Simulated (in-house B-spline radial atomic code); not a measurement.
# I: highest level by several methods

Aim: see how far minus the highest orbital energy of I stands from its tabulated ionisation energy, method by method.

Program: in-house B-spline radial atomic code version 1. Level of theory: Dirac-Coulomb, several functionals; spherical all-electron atom at the radial basis limit. These are calculated values, not measurements, unless marked.

**What was measured.**

NIST Atomic Spectra Database reports: ionisation energy of I 10.4512 eV.

The runs below are set against these values where they give the same quantity.

### 1 The atom as given

* element: iodine (Z = 53)
* charge: 0
* electrons: 53
* configuration: [Kr] 4d10 5s2 5p5
* nucleus: Fermi, rms radius 4.750 fm

Outer shells as boxes (Hund's rule):

[Kr] 4d10 5s2 5p5
```
[Kr] core
4d [↑↓][↑↓][↑↓][↑↓][↑↓]
5s [↑↓]
5p [↑↓][↑↓][↑ ]
```

The boxes only draw the filling; these runs are spin-restricted and spherical.

### 2 relativistic LDA

The run's settings:

```ini
Z = 53
electrons = 53.0
configuration = [Kr] 4d10 5s2 5p5
hamiltonian = dirac
method = lda_x_rel,vwn
spin_polarised = False
nucleus = fermi
rms_radius = 4.75
mass_number = 127
atomic_mass = 126.904472592
speed_of_light = 137.035999084
```

The program writes no log. Results of the run, from its result record (rounded, main fields):

```text
status: converged
scf [iteration, energy, orbital gradient]:
  - [1, -7099.88734837, 0.302]
  - [2, -7100.06766223, 0.302]
  - [3, -7102.81044606, 0.0146]
  - [4, -7102.82463417, 0.00318]
  - [5, -7102.82541787, 0.00203]
  - [6, -7102.82560206, 0.000167]
  - [7, -7102.82560336, 3.47e-05]
  - [8, -7102.82560341, 1.13e-05]
  - [9, -7102.82560341, 1.45e-06]
  - [10, -7102.82560341, 3.7e-08]
energy [hartree]: {"total": -7102.82560341, "kinetic": 7506.05782309, "nuclear": -17258.6285021, "coulomb": 2815.08130902, "xc": -165.336233393}
qed [hartree]: {"self_energy": 4.073049, "uehling": -0.5558036, "wichmann_kroll": 0.01273121}
recoil [hartree]: 0.02063696
orbitals [hartree, bohr; first row names the columns]:
  - ["name", "occ", "eps", "<r>", "<r^2>", "<1/r>", "r_max", "density_at_nucleus", "small_component", "self_energy", "hyperfine_A/g_I (MHz)"]
  - ["1s1/2", 2.0, -1204.0299, 0.027327, 0.0010122, 56.613, 0.01761, 102090.0, 0.037841, 1.7068, 46173000.0]
  - ["2s1/2", 2.0, -186.22741, 0.11712, 0.016233, 13.221, 0.099601, 12263.0, 0.0081022, 0.21708, 5368900.0]
  - ["2p1/2", 2.0, -174.97501, 0.098693, 0.011983, 13.213, 0.076293, 336.78, 0.0081399, 0.0021672, 1687600.0]
  - ["2p3/2", 4.0, -164.10294, 0.10435, 0.013267, 12.191, 0.081077, "-", 0.0077306, 0.020009, 255330.0]
  - ["3s1/2", 2.0, -37.589416, 0.31486, 0.11345, 4.714, 0.28676, 2443.2, 0.0023975, 0.044779, 1064800.0]
  - ["3p1/2", 2.0, -32.89347, 0.30476, 0.10796, 4.6298, 0.27284, 72.982, 0.0023451, 0.0014248, 322760.0]
  - ["3p3/2", 4.0, -30.846653, 0.31631, 0.11607, 4.3768, 0.28355, "-", 0.0022322, 0.0046014, 48684.0]
  - ["3d3/2", 4.0, -22.499058, 0.28684, 0.097485, 4.2361, 0.2299, "-", 0.0021191, -0.0004022, 23482.0]
  - ["3d5/2", 6.0, -22.066425, 0.2905, 0.099836, 4.171, 0.23296, "-", 0.0020861, 0.00079354, 9629.8]
  - ["4s1/2", 2.0, -6.5936147, 0.74133, 0.62151, 1.9015, 0.6817, 528.85, 0.00069166, 0.0096767, 230260.0]
  - ["4p1/2", 2.0, -4.9482151, 0.77362, 0.68278, 1.7922, 0.69896, 14.825, 0.00062978, 0.00028073, 64062.0]
  - ["4p3/2", 4.0, -4.5453783, 0.80224, 0.73411, 1.7087, 0.72354, "-", 0.00059332, 0.00089788, 9568.9]
  - ["4d3/2", 4.0, -1.8878237, 0.91583, 0.98326, 1.4549, 0.77355, "-", 0.00045012, -5.3366e-05, 3488.0]
  - ["4d5/2", 6.0, -1.8246132, 0.92749, 1.0086, 1.4337, 0.78233, "-", 0.0004405, 0.00012271, 1421.2]
  - ["5s1/2", 2.0, -0.64609255, 1.9614, 4.3675, 0.66915, 1.6988, 71.362, 0.00011745, 0.0013053, 31064.0]
  - ["5p1/2", 1.6667, -0.29212788, 2.3857, 6.5833, 0.54662, 1.9588, 1.4263, 7.8987e-05, 2.6775e-05, 6148.1]
  - ["5p3/2", 3.3333, -0.25439866, 2.513, 7.3164, 0.51656, 2.0515, "-", 7.1144e-05, 8.2224e-05, 878.25]
sum_r [bohr^k]: {"-1": 325.6386, "1": 38.04129, "2": 61.63246}
density_at_nucleus [bohr^-3]: 235644.4
```

Run time: 0.94 s. Hardware: 1 thread, shared host.

### 3 PBE, a GGA

Changes to the settings of step 2:

```diff
@@ -4,3 +4,3 @@
 hamiltonian = dirac
-method = lda_x_rel,vwn
+method = pbe,pbe
 spin_polarised = False
```

Main fields:

```text
status: converged
iterations: 10
energy [hartree]: {"total": -7118.79067174, "kinetic": 7545.01529297, "nuclear": -17300.7072917, "coulomb": 2818.49185307, "xc": -181.590526041}
breit [hartree]: {"gaunt": 6.039984, "retardation": -0.6231341, "frequency_dependence": -0.05745419}
qed [hartree]: {"self_energy": 4.110476, "uehling": -0.5612636, "wichmann_kroll": 0.01285042}
recoil [hartree]: 0.02068156
total_with_corrections [hartree]: -7109.84853186
orbitals [hartree, bohr; first row names the columns]:
  - ["name", "occ", "eps", "<r>"]
  - ["1s1/2", 2.0, -1211.1892, 0.027224]
  - ["2s1/2", 2.0, -187.07043, 0.11675]
  - ["2p1/2", 2.0, -175.52179, 0.098465]
  - ["2p3/2", 4.0, -164.54369, 0.10415]
  - ["3s1/2", 2.0, -37.757688, 0.31378]
  - ["3p1/2", 2.0, -32.982055, 0.30401]
  - ["3p3/2", 4.0, -30.916154, 0.31555]
  - ["3d3/2", 4.0, -22.501692, 0.28648]
  - ["3d5/2", 6.0, -22.067297, 0.29013]
  - ["4s1/2", 2.0, -6.6295219, 0.74001]
  - ["4p1/2", 2.0, -4.9630968, 0.77281]
  - ["4p3/2", 4.0, -4.5609405, 0.80099]
  - ["4d3/2", 4.0, -1.8831409, 0.91477]
  - ["4d5/2", 6.0, -1.8201751, 0.92627]
  - ["5s1/2", 2.0, -0.63887298, 1.9667]
  - ["5p1/2", 1.6667, -0.28577447, 2.3918]
  - ["5p3/2", 3.3333, -0.24904202, 2.5165]
sum_r [bohr^k]: {"-1": 326.4326, "1": 38.04007, "2": 61.72963}
```

Run time: 0.88 s. Hardware: 1 thread, shared host.

### 4 PBEsol, a GGA

Changes to the settings of step 3:

```diff
@@ -4,3 +4,3 @@
 hamiltonian = dirac
-method = pbe,pbe
+method = pbesol
 spin_polarised = False
```

Main fields:

```text
status: converged
iterations: 10
energy [hartree]: {"total": -7115.81788788, "kinetic": 7541.2777344, "nuclear": -17296.7057054, "coulomb": 2818.19006346, "xc": -178.579980362}
breit [hartree]: {"gaunt": 6.036172, "retardation": -0.622919, "frequency_dependence": -0.05739865}
qed [hartree]: {"self_energy": 4.106334, "uehling": -0.5606593, "wichmann_kroll": 0.01283771}
recoil [hartree]: 0.02066979
total_with_corrections [hartree]: -7106.88285086
orbitals [hartree, bohr; first row names the columns]:
  - ["name", "occ", "eps", "<r>"]
  - ["1s1/2", 2.0, -1210.5873, 0.027233]
  - ["2s1/2", 2.0, -186.98821, 0.11679]
  - ["2p1/2", 2.0, -175.47188, 0.098487]
  - ["2p3/2", 4.0, -164.50212, 0.10417]
  - ["3s1/2", 2.0, -37.731979, 0.31397]
  - ["3p1/2", 2.0, -32.967722, 0.30415]
  - ["3p3/2", 4.0, -30.9037, 0.31571]
  - ["3d3/2", 4.0, -22.499259, 0.28656]
  - ["3d5/2", 6.0, -22.065054, 0.29021]
  - ["4s1/2", 2.0, -6.6198277, 0.74011]
  - ["4p1/2", 2.0, -4.9569125, 0.77288]
  - ["4p3/2", 4.0, -4.553614, 0.80128]
  - ["4d3/2", 4.0, -1.8806712, 0.9153]
  - ["4d5/2", 6.0, -1.8175899, 0.92688]
  - ["5s1/2", 2.0, -0.64037546, 1.9644]
  - ["5p1/2", 1.6667, -0.28652621, 2.3864]
  - ["5p3/2", 3.3333, -0.24933989, 2.5105]
sum_r [bohr^k]: {"-1": 326.3571, "1": 38.01662, "2": 61.53787}
```

Run time: 0.87 s. Hardware: 1 thread, shared host.

### 5 Results

| method | rung | total energy (hartree) | −ε highest (eV) | −ε less tabulated (eV) |
| --- | --- | --- | --- | --- |
| relativistic LDA | LDA | -7102.8256 | 6.923 (5p3/2) | -3.529 |
| PBE | GGA | -7118.7907 | 6.777 (5p3/2) | -3.674 |
| PBEsol | GGA | -7115.8179 | 6.785 (5p3/2) | -3.666 |

What this shows: The tabulated ionisation energy is 10.4512 ± 2.5e-05 eV (measured; NIST Atomic Spectra Database). relativistic LDA comes nearest (-3.529 eV) and PBE is farthest (-3.674 eV, 35 %). Open shells are averaged (over orientations, and over spins where the run is restricted), while tables refer to the lowest levels. Every semilocal functional puts the level too high: its potential dies off too fast far from the nucleus, because each electron partly repels itself. A difference of total energies usually does far better than −ε.

What each method cost (CPU seconds, one thread, shared host; runs marked * also made radial tables):

| method | CPU time | miss (eV) |
| --- | --- | --- |
| PBEsol | 0.87 s | -3.666 |
| PBE | 0.88 s | -3.674 |
| relativistic LDA | 0.94 s | -3.529 |
